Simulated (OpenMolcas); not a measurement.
# Mo³⁺ among point charges: CASSCF and CASPT2 levels and susceptibility, part 2 of 2

Aim: the splitting of the states of Mo³⁺ in the field of 6 point charges, its lowest levels with spin-orbit coupling and its magnetic susceptibility.

OpenMolcas 26.06; ANO-RCC-VTZP, DKH2, active space 3 electrons in 5 orbitals (4d), orbitals: per spin and parity. Surroundings: 6 point charges of -0.5 e arranged as a tetragonal octahedron (D4h), 1.88 Å from the ion, with the axial distance 1.974 Å. Earlier steps stand in the parts before.

**6. CASPT2: IPEA 0.25, imaginary shift 0.1 (closed shells correlated: 4s 4p)**

The input, a.inp:

```
>>> COPY JOB001 $Project.JobIph
&CASPT2
Multistate=10 1 2 3 4 5 6 7 8 9 10
NoMult
Frozen=8 6
IPEA=0.25
Imaginary=0.1
MaxIter=60
WThr=0.0 0.3 0.05
PrWF=0.5
NoMix
>>> COPY JOB002 $Project.JobIph
&CASPT2
Multistate=40 1 2 3 4 5 6 7 8 9 10 11 12 13 14 15 16 17 18 19 20 21 22
23 24 25 26 27 28 29 30 31 32 33 34 35 36 37 38 39 40
NoMult
Frozen=8 6
IPEA=0.25
Imaginary=0.1
MaxIter=60
WThr=0.0 0.3 0.05
PrWF=0.5
NoMix
```

Standard output:

```text
Orbital specifications:
      -----------------------

      Symmetry species                           1   2
                                                ag  au
      Frozen orbitals                            8   6
      Inactive orbitals                          1   3
      Active orbitals                            5   0
      Secondary orbitals                        22  23
      Deleted orbitals                           0   0
      Number of basis functions                 36  32
Type of calculation                        SS-CASPT2
      Fock operator                              state-specific
      IPEA shift                                 0.25
      Real shift                                 0.00
      Imaginary shift                            0.10
      The input orbitals will be transformed to quasi-canonical
Reference energy:       -4046.4714186537
      E2 (Non-variational):      -0.2932948295
      Shift correction:          -0.0001214164
      E2 (Variational):          -0.2934162458
      Total energy:           -4046.7648348996
      Residual norm:              0.0000000999
      Reference weight:           0.94797
      Contributions to the CASPT2 correlation energy
      Active & Virtual Only:         -0.0173471107
      One Inactive Excited:          -0.1290749582
      Two Inactive Excited:          -0.1468727605
Reference energy:       -4046.4525979605
      E2 (Non-variational):      -0.2939884606
      Shift correction:          -0.0001222523
      E2 (Variational):          -0.2941107129
      Total energy:           -4046.7467086734
      Residual norm:              0.0000001254
      Reference weight:           0.94775
      Contributions to the CASPT2 correlation energy
      Active & Virtual Only:         -0.0176917763
      One Inactive Excited:          -0.1297552304
      Two Inactive Excited:          -0.1465414539
::    CASPT2 Root  1     Total energy:  -4046.76483490
::    CASPT2 Root  2     Total energy:  -4046.74670867
::    CASPT2 Root  3     Total energy:  -4046.74670869
::    CASPT2 Root  4     Total energy:  -4046.74405469
::    CASPT2 Root  5     Total energy:  -4046.73504559
::    CASPT2 Root  6     Total energy:  -4046.73214319
::    CASPT2 Root  7     Total energy:  -4046.73214319
::    CASPT2 Root  8     Total energy:  -4046.69939221
::    CASPT2 Root  9     Total energy:  -4046.69697469
::    CASPT2 Root 10     Total energy:  -4046.69697468
Orbital specifications:
      -----------------------

      Symmetry species                           1   2
                                                ag  au
      Frozen orbitals                            8   6
      Inactive orbitals                          1   3
      Active orbitals                            5   0
      Secondary orbitals                        22  23
      Deleted orbitals                           0   0
      Number of basis functions                 36  32
Type of calculation                        SS-CASPT2
      Fock operator                              state-specific
      IPEA shift                                 0.25
      Real shift                                 0.00
      Imaginary shift                            0.10
      The input orbitals will be transformed to quasi-canonical
Reference energy:       -4046.4043129008
      E2 (Non-variational):      -0.3051323886
      Shift correction:          -0.0001702653
      E2 (Variational):          -0.3053026539
      Total energy:           -4046.7096155548
      Residual norm:              0.0000000980
      Reference weight:           0.94293
      Contributions to the CASPT2 correlation energy
      Active & Virtual Only:         -0.0252964333
      One Inactive Excited:          -0.1313104878
      Two Inactive Excited:          -0.1485254676
Reference energy:       -4046.4039601735
      E2 (Non-variational):      -0.3043682361
      Shift correction:          -0.0001623747
      E2 (Variational):          -0.3045306108
      Total energy:           -4046.7084907844
      Residual norm:              0.0000000723
      Reference weight:           0.94343
      Contributions to the CASPT2 correlation energy
      Active & Virtual Only:         -0.0250551377
      One Inactive Excited:          -0.1308478107
      Two Inactive Excited:          -0.1484652878
::    CASPT2 Root  1     Total energy:  -4046.70961555
::    CASPT2 Root  2     Total energy:  -4046.70849078
::    CASPT2 Root  3     Total energy:  -4046.70715808
::    CASPT2 Root  4     Total energy:  -4046.70715809
::    CASPT2 Root  5     Total energy:  -4046.70691475
::    CASPT2 Root  6     Total energy:  -4046.69923021
::    CASPT2 Root  7     Total energy:  -4046.69558107
::    CASPT2 Root  8     Total energy:  -4046.69558108
::    CASPT2 Root  9     Total energy:  -4046.69608204
::    CASPT2 Root 10     Total energy:  -4046.68822474
::    CASPT2 Root 11     Total energy:  -4046.68822473
::    CASPT2 Root 12     Total energy:  -4046.68691306
::    CASPT2 Root 13     Total energy:  -4046.68498881
::    CASPT2 Root 14     Total energy:  -4046.68442894
::    CASPT2 Root 15     Total energy:  -4046.68442896
::    CASPT2 Root 16     Total energy:  -4046.68039474
::    CASPT2 Root 17     Total energy:  -4046.67948559
::    CASPT2 Root 18     Total energy:  -4046.67782250
::    CASPT2 Root 19     Total energy:  -4046.67433683
::    CASPT2 Root 20     Total energy:  -4046.67433683
::    CASPT2 Root 21     Total energy:  -4046.66408883
::    CASPT2 Root 22     Total energy:  -4046.66408881
::    CASPT2 Root 23     Total energy:  -4046.66169953
::    CASPT2 Root 24     Total energy:  -4046.66404235
::    CASPT2 Root 25     Total energy:  -4046.65865833
::    CASPT2 Root 26     Total energy:  -4046.65865830
::    CASPT2 Root 27     Total energy:  -4046.64755670
::    CASPT2 Root 28     Total energy:  -4046.64495843
::    CASPT2 Root 29     Total energy:  -4046.63911661
::    CASPT2 Root 30     Total energy:  -4046.63773464
```

This run took 5.6 s in all on 1 thread, shared host.

SS-CASPT2: lowest energy less the reference's lowest, -0.2934 hartree; reference weights 0.934 to 0.948.

Spin-free states, with their symmetry labels:

```tsv
state	degeneracy	E (cm-1)	free-ion L (%)
4B1	1	0	F (100)
4E	2	3978	F (100)
4B2	1	4561	F (100)
4A2	1	6538	F (95)
4E	2	7175	F (98)
2A1	1	12119	G (75)
2B1	1	12366	G (75)
2E	2	12659	G (67)
2A2	1	12712	G (64)
4A2	1	14363	P (95)
2A1	1	14399	G (100)
4E	2	14894	P (98)
2B2	1	15090	G (76)
2E	2	15199	G (82)
2E	2	16814	H (67)
2B2	1	17102	H (70)
2A2	1	17524	H (62)
2E	2	17647	H (55)
2B1	1	18532	H (54)
2A1	1	18732	H (53)
2A2	1	19097	P (62)
2E	2	19862	P (47)
2E	2	22111	H (80)
2B2	1	22121	D (69)
```

With spin-orbit coupling:

```json
{"E (cm-1)": "0", "Degeneracy": "2", "Label": "E3/2", "2S+1": "4", "g": "1.47 2.95 2.95"}
{"E (cm-1)": "20", "Degeneracy": "2", "Label": "E1/2", "2S+1": "4", "g": "0.05 0.05 4.56"}
{"E (cm-1)": "3780", "Degeneracy": "2", "Label": "E3/2", "2S+1": "4", "g": "1.70 1.70 2.23"}
{"E (cm-1)": "3990", "Degeneracy": "2", "Label": "E1/2", "2S+1": "4", "g": "1.92 2.57 2.57"}
{"E (cm-1)": "4170", "Degeneracy": "2", "Label": "E3/2", "2S+1": "4", "g": "0.02 2.56 2.56"}
{"E (cm-1)": "4420", "Degeneracy": "2", "Label": "E1/2", "2S+1": "4", "g": "1.17 3.81 3.81"}
{"E (cm-1)": "4470", "Degeneracy": "2", "Label": "E3/2", "2S+1": "4", "g": "2.35 2.35 2.55"}
{"E (cm-1)": "4840", "Degeneracy": "2", "Label": "E1/2", "2S+1": "4", "g": "0.03 0.03 7.23"}
{"E (cm-1)": "6570", "Degeneracy": "2", "Label": "E3/2", "2S+1": "4", "g": "0.73 0.73 3.45"}
{"E (cm-1)": "6760", "Degeneracy": "2", "Label": "E1/2", "2S+1": "4", "g": "0.64 3.34 3.34"}
{"E (cm-1)": "7290", "Degeneracy": "2", "Label": "E3/2", "2S+1": "4", "g": "2.62 2.62 4.59"}
{"E (cm-1)": "7750", "Degeneracy": "2", "Label": "E3/2", "2S+1": "4", "g": "1.44 3.34 3.34"}
{"E (cm-1)": "7800", "Degeneracy": "2", "Label": "E1/2", "2S+1": "4", "g": "0.48 2.29 2.29"}
{"E (cm-1)": "8130", "Degeneracy": "2", "Label": "E1/2", "2S+1": "4", "g": "4.11 4.11 5.51"}
{"E (cm-1)": "12200", "Degeneracy": "2", "Label": "E1/2", "2S+1": "2", "g": "0.20 0.20 2.10"}
{"E (cm-1)": "12350", "Degeneracy": "2", "Label": "E3/2", "2S+1": "2", "g": "0.16 2.50 2.50"}
{"E (cm-1)": "12870", "Degeneracy": "2", "Label": "E1/2", "2S+1": "2", "g": "0.26 1.16 1.16"}
{"E (cm-1)": "12870", "Degeneracy": "2", "Label": "E3/2", "2S+1": "2", "g": "2.01 3.12 3.12"}
{"E (cm-1)": "12950", "Degeneracy": "2", "Label": "E1/2", "2S+1": "2", "g": "0.47 0.47 2.80"}
{"E (cm-1)": "14230", "Degeneracy": "2", "Label": "E1/2", "2S+1": "4", "g": "1.48 2.62 2.62"}
{"E (cm-1)": "14250", "Degeneracy": "2", "Label": "E3/2", "2S+1": "4", "g": "0.59 0.59 4.84"}
{"E (cm-1)": "14560", "Degeneracy": "2", "Label": "E1/2", "2S+1": "4", "g": "2.52 2.52 3.04"}
{"E (cm-1)": "15140", "Degeneracy": "2", "Label": "E3/2", "2S+1": "2", "g": "1.36 1.36 1.59"}
{"E (cm-1)": "15180", "Degeneracy": "2", "Label": "E1/2", "2S+1": "2", "g": "3.15 3.15 3.40"}
```

Powder χT (cm³ K/mol): 0.67 at 2 K, 0.75 at 5 K, 0.86 at 10 K, 0.96 at 20 K, 1.03 at 50 K, 1.06 at 100 K, 1.09 at 150 K, 1.11 at 200 K, 1.14 at 250 K, 1.16 at 300 K.

**7. The methods side by side**

A. CASSCF
B. SS-CASPT2, IPEA 0.25, imaginary shift 0.1 (closed shells correlated: 4s 4p)

```tsv
method	ground state	first state of that spin (cm-1)	first gap with spin-orbit (cm-1)	χT at 300 K
A	4B1	4E 4131	15.6	1.18
B	4B1	4E 3978	20.2	1.16
```

**8. What came out**

The summary covers parts 1 to 2.

| quantity | value |
| --- | --- |
| method | SS-CASPT2, IPEA 0.25, imaginary shift 0.1 (closed shells correlated: 4s 4p) |
| spin-free ground state | 4B1, 1-fold in its orbital part |
| first state of the same spin within the active space | 4E at 3980 cm⁻¹ |
| lowest level | 2-fold E3/2, g = 1.47, 2.95, 2.95 |
| next level | 20.2 cm⁻¹ |
| χT at 300 K | 1.16 cm³ K/mol |
| effective moment at 300 K | 3.05 μB |

Cost by method:

```tsv
method	time of its own steps	time with the reference
A. CASSCF	8.8 s	8.8 s
B. SS-CASPT2, IPEA 0.25, imaginary shift 0.1, +4s 4p	5.6 s	14 s
```

Times are of one thread on a shared host.

The spin-free ground state (4B1) comes to 100 % from free-ion F terms and keeps the highest spin of the shell. χT at 300 K is 1.16, against 1.88 cm³ K/mol for the spin alone, so spin-orbit coupling lowers it. The field of point charges can differ much from that of real complexes. This is an electrostatic model: the charges have no orbitals.
